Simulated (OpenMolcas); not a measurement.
# Ir⁴⁺ among point charges: CASSCF and CASPT2 levels and susceptibility, part 2 of 2

How does a field of 6 point charges split the states of Ir⁴⁺, and what χT follows?

OpenMolcas 26.06; ANO-RCC-VDZP, DKH2, active space 5 electrons in 5 orbitals (5d), orbitals: per spin and parity. Surroundings: 6 point charges of -1 e arranged as a tetragonal octahedron (D4h), 2.02 Å from the ion, with the axial distance 2.363 Å.

### Step 7. CASPT2: IPEA 0.25, imaginary shift 0.1 (closed shells correlated: 5s 5p)

Contents of a.inp:

```
>>> COPY JOB001 $Project.JobIph
&CASPT2
Multistate=1 1
Frozen=14 16
IPEA=0.25
Imaginary=0.1
MaxIter=60
WThr=0.0 0.3 0.05
PrWF=0.5
NoMix
>>> COPY JOB002 $Project.JobIph
&CASPT2
Multistate=24 1 2 3 4 5 6 7 8 9 10 11 12 13 14 15 16 17 18 19 20 21 22
23 24
NoMult
Frozen=14 16
IPEA=0.25
Imaginary=0.1
MaxIter=60
WThr=0.0 0.3 0.05
PrWF=0.5
NoMix
>>> COPY JOB003 $Project.JobIph
&CASPT2
Multistate=75 1 2 3 4 5 6 7 8 9 10 11 12 13 14 15 16 17 18 19 20 21 22
23 24 25 26 27 28 29 30 31 32 33 34 35 36 37 38 39 40 41 42 43 44 45 46
47 48 49 50 51 52 53 54 55 56 57 58 59 60 61 62 63 64 65 66 67 68 69 70
71 72 73 74 75
NoMult
Frozen=14 16
IPEA=0.25
Imaginary=0.1
MaxIter=60
WThr=0.0 0.3 0.05
PrWF=0.5
NoMix
```

The program printed:

```text
Orbital specifications:
      -----------------------

      Symmetry species                           1   2
                                                ag  au
      Frozen orbitals                           14  16
      Inactive orbitals                          1   3
      Active orbitals                            5   0
      Secondary orbitals                         7  13
      Deleted orbitals                           0   0
      Number of basis functions                 27  32
Type of calculation                        SS-CASPT2
      Fock operator                              state-specific
      IPEA shift                                 0.25
      Real shift                                 0.00
      Imaginary shift                            0.10
      The input orbitals will be transformed to quasi-canonical
Reference energy:      -17813.2966981201
      E2 (Non-variational):      -0.1722657144
      Shift correction:          -0.0000788623
      E2 (Variational):          -0.1723445767
      Total energy:          -17813.4690426968
      Residual norm:              0.0000000802
      Reference weight:           0.96561
      Contributions to the CASPT2 correlation energy
      Active & Virtual Only:         -0.0380060116
      One Inactive Excited:          -0.0888466179
      Two Inactive Excited:          -0.0454130849
::    CASPT2 Root  1     Total energy: -17813.46904270
Orbital specifications:
      -----------------------

      Symmetry species                           1   2
                                                ag  au
      Frozen orbitals                           14  16
      Inactive orbitals                          1   3
      Active orbitals                            5   0
      Secondary orbitals                         7  13
      Deleted orbitals                           0   0
      Number of basis functions                 27  32
Type of calculation                        SS-CASPT2
      Fock operator                              state-specific
      IPEA shift                                 0.25
      Real shift                                 0.00
      Imaginary shift                            0.10
      The input orbitals will be transformed to quasi-canonical
Reference energy:      -17813.1824861994
      E2 (Non-variational):      -0.1800380743
      Shift correction:          -0.0000997458
      E2 (Variational):          -0.1801378201
      Total energy:          -17813.3626240195
      Residual norm:              0.0000009583
      Reference weight:           0.96323
      Contributions to the CASPT2 correlation energy
      Active & Virtual Only:         -0.0428070355
      One Inactive Excited:          -0.0898455261
      Two Inactive Excited:          -0.0473855127
Reference energy:      -17813.1805003481
      E2 (Non-variational):      -0.1809588057
      Shift correction:          -0.0001033740
      E2 (Variational):          -0.1810621797
      Total energy:          -17813.3615625278
      Residual norm:              0.0000009347
      Reference weight:           0.96273
      Contributions to the CASPT2 correlation energy
      Active & Virtual Only:         -0.0431124180
      One Inactive Excited:          -0.0908642845
      Two Inactive Excited:          -0.0469821032
::    CASPT2 Root  1     Total energy: -17813.36262402
::    CASPT2 Root  2     Total energy: -17813.36156253
::    CASPT2 Root  3     Total energy: -17813.36156253
::    CASPT2 Root  4     Total energy: -17813.35325363
::    CASPT2 Root  5     Total energy: -17813.35325364
::    CASPT2 Root  6     Total energy: -17813.35279156
::    CASPT2 Root  7     Total energy: -17813.35091711
::    CASPT2 Root  8     Total energy: -17813.35067885
::    CASPT2 Root  9     Total energy: -17813.34953086
::    CASPT2 Root 10     Total energy: -17813.33794360
::    CASPT2 Root 11     Total energy: -17813.33794360
::    CASPT2 Root 12     Total energy: -17813.33000418
::    CASPT2 Root 13     Total energy: -17813.32902513
::    CASPT2 Root 14     Total energy: -17813.32672870
::    CASPT2 Root 15     Total energy: -17813.32067031
::    CASPT2 Root 16     Total energy: -17813.32274879
::    CASPT2 Root 17     Total energy: -17813.32274879
::    CASPT2 Root 18     Total energy: -17813.27621897
::    CASPT2 Root 19     Total energy: -17813.27489731
::    CASPT2 Root 20     Total energy: -17813.27477309
::    CASPT2 Root 21     Total energy: -17813.27477310
::    CASPT2 Root 22     Total energy: -17813.26548595
::    CASPT2 Root 23     Total energy: -17813.26133619
::    CASPT2 Root 24     Total energy: -17813.26133618
Orbital specifications:
      -----------------------

      Symmetry species                           1   2
                                                ag  au
      Frozen orbitals                           14  16
      Inactive orbitals                          1   3
      Active orbitals                            5   0
      Secondary orbitals                         7  13
      Deleted orbitals                           0   0
      Number of basis functions                 27  32
Type of calculation                        SS-CASPT2
      Fock operator                              state-specific
      IPEA shift                                 0.25
      Real shift                                 0.00
      Imaginary shift                            0.10
      The input orbitals will be transformed to quasi-canonical
Reference energy:      -17813.1312025070
      E2 (Non-variational):      -0.1812623020
      Shift correction:          -0.0000895117
      E2 (Variational):          -0.1813518137
      Total energy:          -17813.3125543207
      Residual norm:              0.0000003307
      Reference weight:           0.96344
      Contributions to the CASPT2 correlation energy
      Active & Virtual Only:         -0.0424661607
      One Inactive Excited:          -0.0934001146
      Two Inactive Excited:          -0.0453960266
Reference energy:      -17813.1280713252
      E2 (Non-variational):      -0.1812926997
      Shift correction:          -0.0000897625
      E2 (Variational):          -0.1813824622
      Total energy:          -17813.3094537874
      Residual norm:              0.0000004063
      Reference weight:           0.96329
      Contributions to the CASPT2 correlation energy
      Active & Virtual Only:         -0.0415909238
      One Inactive Excited:          -0.0955283596
      Two Inactive Excited:          -0.0441734164
::    CASPT2 Root  1     Total energy: -17813.31255432
::    CASPT2 Root  2     Total energy: -17813.30945379
::    CASPT2 Root  3     Total energy: -17813.30945378
::    CASPT2 Root  4     Total energy: -17813.30413461
::    CASPT2 Root  5     Total energy: -17813.30461548
::    CASPT2 Root  6     Total energy: -17813.30368080
::    CASPT2 Root  7     Total energy: -17813.30259508
::    CASPT2 Root  8     Total energy: -17813.30259508
::    CASPT2 Root  9     Total energy: -17813.29923323
::    CASPT2 Root 10     Total energy: -17813.29936449
::    CASPT2 Root 11     Total energy: -17813.29936449
::    CASPT2 Root 12     Total energy: -17813.29803419
::    CASPT2 Root 13     Total energy: -17813.29536924
::    CASPT2 Root 14     Total energy: -17813.29289823
::    CASPT2 Root 15     Total energy: -17813.29174369
::    CASPT2 Root 16     Total energy: -17813.29174368
::    CASPT2 Root 17     Total energy: -17813.28731731
::    CASPT2 Root 18     Total energy: -17813.28656957
::    CASPT2 Root 19     Total energy: -17813.28247192
::    CASPT2 Root 20     Total energy: -17813.28247192
::    CASPT2 Root 21     Total energy: -17813.27914604
::    CASPT2 Root 22     Total energy: -17813.27757253
::    CASPT2 Root 23     Total energy: -17813.27757253
::    CASPT2 Root 24     Total energy: -17813.27076330
::    CASPT2 Root 25     Total energy: -17813.26964335
::    CASPT2 Root 26     Total energy: -17813.26679043
::    CASPT2 Root 27     Total energy: -17813.26679044
::    CASPT2 Root 28     Total energy: -17813.26790781
::    CASPT2 Root 29     Total energy: -17813.26702763
::    CASPT2 Root 30     Total energy: -17813.26309891
```

Time for this run: 6.6 s (1 thread of Arm Neoverse V2, shared host).

SS-CASPT2: lowest energy less the reference's lowest, -0.1723 hartree; reference weights 0.954 to 0.966.

States without spin-orbit coupling:

```csv
state,degeneracy,E (cm-1),free-ion L (%)
6A1,1,0,S (100)
4A2,1,23356,G (75)
4E,2,23589,G (77)
4E,2,25413,G (93)
4B1,1,25514,G (97)
4A1,1,25926,G (100)
4B2,1,25978,G (100)
4A1,1,26230,G (100)
4E,2,28773,D (61)
4B1,1,30515,D (93)
4A1,1,30730,D (100)
4B2,1,31234,D (100)
4E,2,32108,P (59)
4A2,1,32564,P (75)
2B2,1,34345,I (62)
2E,2,35026,I (73)
2B1,1,36088,I (83)
2A2,1,36193,I (84)
2B2,1,36293,I (81)
2E,2,36531,I (84)
2E,2,37240,I (92)
2A1,1,37269,I (93)
2B1,1,37532,I (94)
2A1,1,38117,I (99)
```

With spin-orbit coupling:

```tsv
E (cm-1)	Degeneracy	Label	2S+1	g
0	2	E1/2	6	1.93 5.78 5.78
17	2	E3/2	6	1.73 1.73 5.12
200	2	E3/2	6	1.75 1.75 9.02
16920	2	E3/2	4	1.81 1.81 2.10
17960	2	E1/2	4	1.70 3.40 3.40
20430	2	E3/2	4	1.76 1.76 3.21
22620	2	E1/2	4	0.78 3.94 3.94
23170	2	E3/2	4	1.33 2.32 2.32
23690	2	E3/2	4	2.27 2.27 2.50
24340	2	E1/2	4	1.02 2.18 2.18
24690	2	E3/2	4	0.35 0.35 4.57
25030	2	E1/2	4	0.01 1.44 1.44
25180	2	E1/2	4	0.21 0.21 2.96
25620	2	E3/2	4	1.28 4.37 4.37
26030	2	E1/2	4	0.68 3.48 3.48
26120	2	E3/2	4	1.90 5.85 5.85
26240	2	E1/2	4	2.65 2.65 4.30
26440	2	E3/2	4	0.80 0.80 1.10
26710	2	E1/2	4	0.93 5.69 5.69
27420	2	E1/2	4	1.40 3.25 3.25
27490	2	E3/2	4	0.35 0.35 4.76
27690	2	E1/2	4	2.14 2.14 3.95
27690	2	E3/2	4	0.29 1.55 1.55
28080	2	E1/2	4	1.32 1.32 5.84
```

Powder χT (cm³ K/mol): 2.50 at 2 K, 2.91 at 5 K, 3.34 at 10 K, 3.57 at 20 K, 3.69 at 50 K, 3.83 at 100 K, 3.92 at 150 K, 3.97 at 200 K, 4.00 at 250 K, 4.02 at 300 K.

### Step 8. The methods side by side

A. CASSCF
B. SS-CASPT2, IPEA 0.25, imaginary shift 0.1 (closed shells correlated: 5s 5p)

```csv
method,ground state,first gap with spin-orbit (cm-1),χT at 300 K
A,6A1,30.3,4.08
B,6A1,17.1,4.02
```

### Step 9. Results

This closing draws on all 2 parts.

```
                 quantity                                                                        value
                   method  SS-CASPT2, IPEA 0.25, imaginary shift 0.1 (closed shells correlated: 5s 5p)
   spin-free ground state                                              6A1, 1-fold in its orbital part
             lowest level                                            2-fold E1/2, g = 1.93, 5.78, 5.78
               next level                                                                    17.1 cm⁻¹
              χT at 300 K                                                               4.02 cm³ K/mol
effective moment at 300 K                                                                      5.67 μB
```

Cost by method:

```csv
method,time of its own steps,time with the reference
A. CASSCF,22 s,22 s
"B. SS-CASPT2, IPEA 0.25, imaginary shift 0.1, +5s 5p",6.6 s,28 s
```

Times are of one thread on a shared host.

The spin-free ground state (6A1) comes to 100 % from free-ion S terms and keeps the highest spin of the shell. χT at 300 K is 4.02, against 4.39 cm³ K/mol for the spin alone, so spin-orbit coupling lowers it. An active space of the d shell alone favours high spin; real ions in strong fields can be low spin. The field of point charges can differ much from that of real complexes. With metal d orbitals alone active, the gaps between spin states are rough; where two lie within a few thousand cm-1, their order is open. This is an electrostatic model: the charges have no orbitals.
